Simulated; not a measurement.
**NiI2: properties at the relaxed cell**

Aim: for NiI2, compute bands, density of states and charges and compare with the cell as listed.

The COD entry's cell or inner coordinates are ideal or old and differ from later refinements, so a difference from it is no clean test against experiment.

Method: DFT PBE+D3(BJ), scalar-relativistic, plane waves, PAW.

2 further runs of the same task are left out: 1 that didn't finish, 1 set aside as unsound or not needed.

**1. Starting point**

The structure is trigonal, space group R-3m (No. 166). Conventional cell: a = 3.903 Å, b = 3.903 Å, c = 19.383 Å, α = 90.00°, β = 90.00°, γ = 120.00°. Ni (site symmetry -3m) is surrounded by 6 I at 2.71 Å. I (site symmetry 3m) is surrounded by 3 Ni at 2.71 Å.

Structure file:

```cif
data_structure
_symmetry_space_group_name_H-M 'R-3m:H'
_symmetry_Int_Tables_number 166
_cell_length_a 3.9028
_cell_length_b 3.9028
_cell_length_c 19.3831
_cell_angle_alpha 90.000
_cell_angle_beta 90.000
_cell_angle_gamma 120.000
_cell_volume 255.68
loop_
_atom_site_label
_atom_site_type_symbol
_atom_site_symmetry_multiplicity
_atom_site_Wyckoff_symbol
_atom_site_fract_x
_atom_site_fract_y
_atom_site_fract_z
_atom_site_occupancy
Ni1 Ni 3 a 0.00000 0.00000 0.00000 1
I1 I 6 c 0.33333 0.66667 0.92213 1
```

It is the result of an earlier relaxation at this level (volume 28.41 Å³/atom; gap on the mesh: 0.04 eV, site moments up to 1.2 μB).

**2. Bands, states and charges**

The input, input.yaml:

```yaml
crystal:
  lattice:
    - [1.9513837468, 1.1266319315, 6.4610415078]
    - [-1.9513837468, 1.1266319315, 6.4610415078]
    - [0.0, -2.253263863, 6.4610415078]
  atoms:
    - { symbol: Ni, position: [0.0, 0.0, 0.0], spin: 1.37 }
    - { symbol: I, position: [0.2554613594, 0.2554613594, 0.2554613594], spin: 0.25 }
    - { symbol: I, position: [0.7445386406, 0.7445386406, 0.7445386406], spin: 0.25 }
basis:
  ecutwfc: 420
kpoints:
  mp_grid: { grid: [12, 12, 12] }
  band_path:
    path:
      - [[0.0, 0.0, 0.0], [0.5, 0.5, 0.5], [0.81306268, 0.18693732, 0.5]]
      - [[0.5, -0.18693732, 0.18693732], [0.5, 0.0, 0.0], [0.0, 0.0, 0.0], [0.34346866, -0.34346866, 0.0]]
      - [[0.65653134, 0.0, 0.34346866], [0.5, 0.0, 0.5], [0.0, 0.0, 0.0]]
    npoints: 14
hamiltonian:
  xc: pbe
  dispersion: d3bj
scf:
  occupations: { method: gaussian, width: 0.1 }
  n_extra_bands: 7
output:
  forces: true
  stress: true
  eigenvalues: true
  populations: true
  dos: { projected: true, de: 0.02, nscf_kmesh: { grid: [18, 18, 18] } }
  bader: true
  write_density: true
  write_potential: true
  elf: true
  volumetric_format: npy
magnetization:
  spin_polarized: true
checkpoint:
  read: start.run
  write: ck
  compress: false
  write_wavefunctions: false
  write_every: 100000
```

The run is started by

```
$ dft run input.yaml --threads 1 --pin off --max-ram 2560MiB --backend cpu --events-out ev --progress --plain --runs-dir out
```

The log of the run:

```text
Warning: checkpoint.read: spin seed differs: saved 9ce26ff696d2…, current 916fa6852670…; the loaded state replaces the seed-built initial guess (but the starting_ns of a DFT+U solve that opens without the state's occupation matrices), so the run may converge into the producing seed's basin, or, where the symmetry group that follows from this deck's starting moments and starting_ns does not hold the saved magnetisation, lose that magnetisation at its first build. Where atoms have moved since the state was saved, this difference can also decide whether moments are moved with them. A self-consistent run of this deck without the state starts from its starting moments and, under a DFT+U term, its starting_ns
Warning: checkpoint.read: basis.fft_grid_basis: the saved state records [[1, 0, -1], [0, 1, -1], [0, 0, 1]]; without it this run's FFT boxes would lie on [[1, -1, 0], [0, 1, 0], [0, -1, 1]]; this run lays them on the saved basis, on which the saved density and orbitals are stored
Warning: RAYON_NUM_THREADS=1 ignored (pool sized by the plan → 1); use --threads N
scf.n_extra_bands = 7 over 26 filled bands (N_el = 52.0): the run solves 33 bands
Engine: dft, x86_64-unknown-linux-gnu
Pseudopotentials: kind: paw
Pseudopotential: Ni, paw, valence charge 18, recommended cutoff 420 eV (normal), Ni.paw
Pseudopotential: I, paw, valence charge 17, recommended cutoff 420 eV (normal), I.paw
Functional definition: PBE
  parameter kappa = 0.804
  parameter beta = 0.06672455060314922
  exchange = pbe_x(kappa = kappa, mu = beta*pi^2/3)
  correlation = pbe_c(beta = beta)
Crystal: 3 atoms, lattice volume = 85.227 Å³
Basis set: ecut = 420 eV, 1701 PW (Γ), FFT grids on a1−a3, a2−a3, a3, exchange–correlation on 54×54×96 points (8 copies of the dense FFT grid, shifted against one another)
Bands: 33, of which v1, the nominal top of the filled ones, is band 26 counted from 1 (25 counted from 0)
Symmetry: 12 space group operations
Space group: R-3m (ITA 166), of the structure as read, at distance tolerance 4.4e-5 Å
Magnetic group: BNS 166.97 (UNI 1327), of the structure as read, at distance tolerance 4.4e-5 Å
k-points: 189 of 1728
Non-local potential: Ni, projectors of the file, l = 0: 3, l = 1: 2, l = 2: 3, l = 3: 1
Non-local potential: I, projectors of the file, l = 0: 2, l = 1: 2, l = 2: 2, l = 3: 2
PAW form: soft (Blöchl's): semilocal exchange-correlation on the pseudo side does not see the compensation charge
PAW one-centre angular grid: Ni, 590 points (default); XC on 64 Gauss nodes
PAW one-centre angular grid: I, 590 points (default); XC on 64 Gauss nodes
Initial density: read from a saved state, or passed on in memory by an earlier SCF of this step, an earlier step, the calling program or the single point that the run made first
Stability of the state it starts from, as read at its close in the collinear treatment: not read negative (Ritz values of 1 − χ₀K, real part plus size of imaginary part, from 0.91 to 4.0, by its mixing steps under the symmetry group of the SCF that read it); its run was given moments
Starting moments: Σ|m| = 1.87 μB on 3 of 3 sites; this step starts from the density that it was given
Initial wavefunctions: pseudopotential atomic-orbital guess
Functional: x = pbe(κ = 0.804, μ = 0.2195149727645171), c = pbe(β = 0.06672455060314922)
iter 1 solved again at ethr=4.40e-7 eV; its pass at ethr=3.10e-3 eV (dr2=2.29e-4 eV) is discarded
SCF iter   1: F=—  HF=-20866.934207 eV  |F-HF|=—  |Δ(HF+E_count)|=         —  Δρ=9.84e-7 (↑9.84e-7 ↓4.32e-7)  dr2=8.43e-10  dr2_m=7.68e-11  M=1.987 μB ∫|m|=2.058 μB  β_m=0.30  ethr=4.40e-7  ⟨swp⟩=3.0  Hψ=87763  notcnv=0
eigensolver tolerance schedule: the retry pair's looser diagonalisation over-reported the residual by 271710.03 of it (diagonalisation noise at an unbounded share of the residual, at the tolerance the schedule requests for it); recorded, not acted on — ethr = c·dr2/N_el stays at c = 1.0e-1
preconditioner: auto → Kerker (q_TF=auto, 2.513 Å⁻¹)  [metal: Δε(μ)=0.042 eV  Ē_g=9.880 eV  σ=0.100 eV  W_gap=0.23  n_scr=28 (ndim 8)  ℏωp=19.7 eV  f_vac=0.096  D(μ)=0.29/eV (n_scr^D=0)]
spin=Collinear: Kerker preconditioning applied to the charge; magnetization (m = ρ↑ − ρ↓) channel mixes plain (no charge-response kernel on spin).
SCF iter   2: F=—  HF=-20866.934205 eV  |F-HF|=—  |Δ(HF+E_count)|=   2.35e-6  Δρ=7.36e-7 (↑5.47e-7 ↓7.36e-7)  dr2=8.35e-10  dr2_m=1.37e-11  M=1.987 μB ∫|m|=2.058 μB  β_m=0.24  ethr=1.62e-12  ⟨swp⟩=12.1  Hψ=96625  notcnv=0
SCF iter   3: F=-20866.934205 eV  HF=-20866.934205 eV  |F-HF|=6.18e-11  |Δ(HF+E_count)|=  8.37e-11  Δρ=2.93e-7 (↑2.93e-7 ↓1.44e-7)  dr2=8.08e-11  dr2_m=5.27e-12  M=1.987 μB ∫|m|=2.058 μB  ethr=1.61e-12  ⟨swp⟩=4.9  Hψ=57893  notcnv=0
SCF 1 converged in 3 iterations: F = -20866.934205 eV  dr2 = 8.08e-11
NSCF: frozen V_eff on 101 k-points
NSCF: frozen V_eff on 580 k-points
SCF converged after 3 iterations
Magnetization: 1.9871 μB (26.9936 up, 25.0064 down)
Absolute magnetization: 2.0593 μB (∫|ρ↑−ρ↓|, with the PAW one-centre terms)
Spin contamination: 0.0046 ħ² per cell (⟨S²⟩ above its minimum at these occupations)
Per-site moments (μB) at R_I (Å): [(1.2497593091332226, 1.1187417465930045), (0.227977303637725, 1.1187417465930047), (0.2279773036377248, 1.1187417465930045)]
Free energy (F): -20866.934205 eV
Harris-Foulkes:  -20866.934205 eV  (|F-HF|=6.18e-11)
Internal energy: -20866.932737 eV  (E = F + TS)
E sigma→0 (E₀):  -20866.933471 eV
Entropy (-TS):   -0.001467 eV (-0.489 meV/atom)
Fermi energy:    8.710508 eV
--- Per-component energies (eV) ---
  E_band       = -1142.568191
  E_kinetic    = 658.319575
  E_local      = -9331.474659  (includes V_loc(G=0)·N_el)
  E_nonlocal   = 461.549883
  E_hartree    = 4400.167402
  E_xc         = -338.970632
  E_vxc        = -363.958030  (∫ρ·V_xc dr)
  E_paw        = -11267.558192  (= ΣΔE_a)
  E_vpaw       = -1367.341083  (= ΣTr[D̂ρ^β])
  E_aug_tail   = 0.000434  (compensation charges beyond the density's cutoff)
  E_ewald      = -5447.888935
  E_disp       = -1.077613  (pairwise vdW)
  E_smearing   = -0.001467  (= −TS)
  E_closure    = 0.000000  (closes the sum)
  Σ components = -20866.934205   (vs F -20866.934205, Δ=0.00e0)
--- Forces (eV/Å), atoms counted from 1 ---
  atom   1  Ni     0.00000000     0.00000000    -0.00000000
  atom   2  I      0.00000000     0.00000000     0.00331902
  atom   3  I      0.00000000    -0.00000000    -0.00331902
  max |Σ_I F_I| component: 0.00e0 eV/Å
--- Stress (GPa, compression-positive) ---
       -0.032299       0.000000       0.000000
        0.000000      -0.032299      -0.000000
        0.000000       0.000000      -0.022219
  P = ⅓ Tr σ = -0.0289 GPa (-0.289 kbar)
--- Band table (eV; the first three rows and the last of 378) ---
  k-point 0 ↑: bands = ["-95.4404", "-55.8662", "-55.8138", "-55.8138", "-36.4461", "-36.4461", "-36.4460", "-36.4460", "-36.4264", "-36.4264", "-36.4244", "-36.4244", "-36.4202", "-36.4195", "-5.3281", "-4.1615", "3.1927", "4.8769", "4.8769", "6.3684", "6.3684", "6.6614", "7.7647", "7.7647", "7.8552", "8.5667", "8.5667", "12.3436", "12.8725", "14.7365", "14.7365", "16.6443", "17.1038"]
  k-point 1 ↑: bands = ["-95.4404", "-55.8662", "-55.8138", "-55.8138", "-36.4460", "-36.4460", "-36.4459", "-36.4458", "-36.4264", "-36.4264", "-36.4245", "-36.4244", "-36.4201", "-36.4194", "-5.2726", "-4.1380", "3.2671", "4.8258", "4.8823", "6.2825", "6.3369", "6.6179", "7.4442", "7.7065", "7.8126", "8.3108", "8.5095", "12.7157", "13.2526", "14.4151", "14.9472", "16.5628", "16.9413"]
  k-point 2 ↑: bands = ["-95.4404", "-55.8662", "-55.8139", "-55.8139", "-36.4460", "-36.4459", "-36.4455", "-36.4454", "-36.4264", "-36.4264", "-36.4247", "-36.4245", "-36.4198", "-36.4193", "-5.1126", "-4.0747", "3.4786", "4.6854", "4.8955", "5.8064", "6.2592", "6.5206", "7.0410", "7.3782", "7.5275", "8.0838", "8.3932", "13.0535", "13.7379", "14.7552", "15.4868", "15.9200", "17.2118"]
  k-point 188 ↓: bands = ["-93.8721", "-54.3099", "-54.2996", "-54.2996", "-36.3952", "-36.3952", "-36.3952", "-36.3952", "-36.3771", "-36.3771", "-36.3756", "-36.3756", "-36.3693", "-36.3691", "-4.9068", "-4.2033", "4.4915", "6.0511", "6.0511", "6.1936", "7.2522", "7.2522", "7.4642", "7.8678", "7.8678", "9.7394", "9.7394", "13.2879", "13.7458", "15.1128", "15.1128", "16.8367", "17.4558"]
--- Löwdin populations: 3 sites ---
  site symbol       q [e]    m [muB]
     0     Ni     17.3580     1.1841
     1      I     17.1958     0.4066
     2      I     17.1958     0.4066
  spilling = 0.004817 (of n_electrons = 52.000000)
--- Bader charges: 3 sites ---
  site symbol  charge [e]  shift [e]    m [muB]
     0     Ni      0.5139     0.0045     1.2378
     1      I     -0.2569     0.0022     0.3747
     2      I     -0.2570     0.0022     0.3747
  estimated error of the sums over rays = 1.4e-4 e
```

Wall time 99 s (1 thread of Intel Xeon 6975P-C (Granite Rapids), shared host); peak memory 1.5 GiB.

start.run is the saved state of the run that this one goes on from.

Site by site:

```
atom  moment in the atom's sphere (μB)  Löwdin electrons  Bader charge (e)  Bader volume (Å³)
 Ni1                              1.25             17.36             +0.51               12.8
  I2                              0.23             17.20             -0.26               36.2
  I3                              0.23             17.20             -0.26               36.2
```

The Löwdin counts miss 0.25 of the 52 electrons, which the atomic orbitals do not span, so they are no charges.

bands.tsv at the labelled points (eV, zero at the valence-band top; the bands nearest the gap):

```tsv
point	band 24 dn	band 25 dn	band 26 up	band 27 up	band 26 dn	band 27 dn	band 28 up	band 28 dn
Γ	-0.67	-0.57	-0.12	-0.12	0.95	0.95	3.65	3.85
T	-0.82	-0.82	0.00	0.00	1.05	1.05	4.49	4.60
H2	-1.16	-1.14	-1.00	-0.85	0.35	0.48	3.67	3.93
H0	-1.16	-1.14	-1.00	-0.85	0.35	0.48	3.67	3.93
L	-1.28	-1.27	-0.97	-0.50	0.45	0.68	3.19	3.48
Γ	-0.67	-0.57	-0.12	-0.12	0.95	0.95	3.65	3.85
S0	-1.15	-1.14	-1.02	-0.87	0.33	0.47	3.67	3.92
S2	-1.15	-1.14	-1.02	-0.87	0.33	0.47	3.67	3.92
F	-1.28	-1.27	-0.19	-0.18	0.94	0.98	2.23	2.48
Γ	-0.67	-0.57	-0.12	-0.12	0.95	0.95	3.65	3.85
```

Highest filled and lowest empty level along the path:

```
distance (1/Å)  highest filled (eV)  lowest empty (eV)
          0.00                -0.12               0.95
          0.14                -0.10               0.97
          0.28                -0.04               1.01
          0.42                 0.00               1.05
          0.63                -0.04               0.84
          0.92                -0.46               0.37
          1.21                -0.80               0.45
          1.49                -0.85               0.35
          1.62                -0.85               0.25
          1.80                -0.89               0.29
          1.97                -0.65               0.46
          2.16                -0.49               0.45
          2.43                -0.45               0.45
          2.70                -0.31               0.47
          2.97                -0.13               0.91
          3.28                -0.33               0.66
          3.59                -0.19               0.21
          3.91                -0.43               0.06
          4.15                -0.87               0.33
          4.29                -0.65               0.42
          4.43                -0.35               0.59
          4.58                -0.20               0.88
          4.79                -0.19               0.92
          5.07                -0.23               0.72
          5.35                -0.22               0.60
          5.63                -0.12               0.95
```

Counts of states by energy window (eV from the valence-band top), total and by projection:

```
from  to  total  Ni 4s  Ni 3d  I 5p
  -5  -4   2.74   0.16   0.32  2.16
  -4  -3   3.44   0.03   1.39  1.95
  -3  -2   5.09   0.04   2.42  2.54
  -2  -1   5.28   0.03   3.69  1.49
  -1   0   2.39   0.00   0.82  1.54
   0   1   1.98   0.00   1.15  0.78
   1   2   0.02   0.00   0.01  0.01
   2   3   0.17   0.09   0.00  0.04
   3   4   1.00   0.48   0.01  0.23
   4   5   1.07   0.35   0.01  0.18
   5   6   2.13   0.12   0.01  0.06
```

A further 33 or so states lie below the table's range.

Axes a, b and c in the maps are those of this run's conventional cell (a, b, c = 3.903, 3.903, 19.383 Å).

Density in a lattice plane of the grid's cell (edges 3.90 and 19.38 Å, at 0.000 of the third edge), which holds Ni and I.

Values in e/Å³, 12 rows by 6 columns:
```
 0.07  0.11  0.27  0.44  0.27  0.11
 0.08  0.05  0.03  0.03  0.03  0.05
18.41  3.06  0.29  0.07  0.29  3.06
 0.16  0.14  0.17  0.24  0.17  0.14
 0.03  0.08  0.27  0.48  0.27  0.08
 0.01  0.01  0.03  0.04  0.03  0.01
 0.03  0.08  0.27  0.48  0.27  0.08
 0.16  0.14  0.17  0.24  0.17  0.14
18.41  3.06  0.29  0.07  0.29  3.06
 0.08  0.05  0.03  0.03  0.03  0.05
 0.07  0.11  0.27  0.44  0.27  0.11
60.84  3.35  0.17  0.11  0.17  3.35
```
Columns run along the first of these edges and rows up along the second, over one cell in 6 and 12 even steps from the bottom left corner. Atoms in the plane (fractional): Ni at (0.00, 0.00), I at (1.00, 0.26), I at (1.00, 0.74).

ELF in the same plane.

Values, 12 rows by 6 columns:
```
0.09 0.24 0.67 0.67 0.67 0.24
0.42 0.19 0.04 0.06 0.04 0.19
0.54 0.50 0.66 0.09 0.66 0.50
0.39 0.26 0.15 0.15 0.15 0.26
0.02 0.19 0.67 0.70 0.67 0.19
0.01 0.01 0.03 0.05 0.03 0.01
0.02 0.19 0.67 0.70 0.67 0.19
0.39 0.26 0.15 0.15 0.15 0.26
0.54 0.50 0.66 0.09 0.66 0.50
0.42 0.19 0.04 0.06 0.04 0.19
0.09 0.24 0.67 0.67 0.67 0.24
0.73 0.30 0.15 0.12 0.15 0.30
```
Columns run along the first of these edges and rows up along the second, over one cell in 6 and 12 even steps from the bottom left corner. Atoms in the plane (fractional): Ni at (0.00, 0.00), I at (1.00, 0.26), I at (1.00, 0.74).

Both are smooth fields of the valence electrons: close to the nuclei they are not physical.

Spin density (up less down) in a lattice plane of the grid's cell (edges 3.90 and 19.38 Å, at 0.000 of the third edge), which holds Ni and I.

Ten even steps from '0' (-0.01 e/Å³) to '9' (5.19 e/Å³):
```
000000
000000
000000
000000
000000
000000
000000
000000
000000
000000
000000
000000
000000
000000
000000
000000
000000
000000
000000
900000
```
Columns run along the first of these edges and rows up along the second, over one cell in 6 and 20 even steps from the bottom left corner. Atoms in the plane (fractional): Ni at (0.00, 0.00), I at (1.00, 0.26), I at (1.00, 0.74).

Maxima of ELF outside the ion cores: 0.80 beside I, off the lines to its neighbours, 1.3 Å from I; 0.72 on the I–Ni line, 1.2 Å from I.

(Continued in part 2 of 2.)
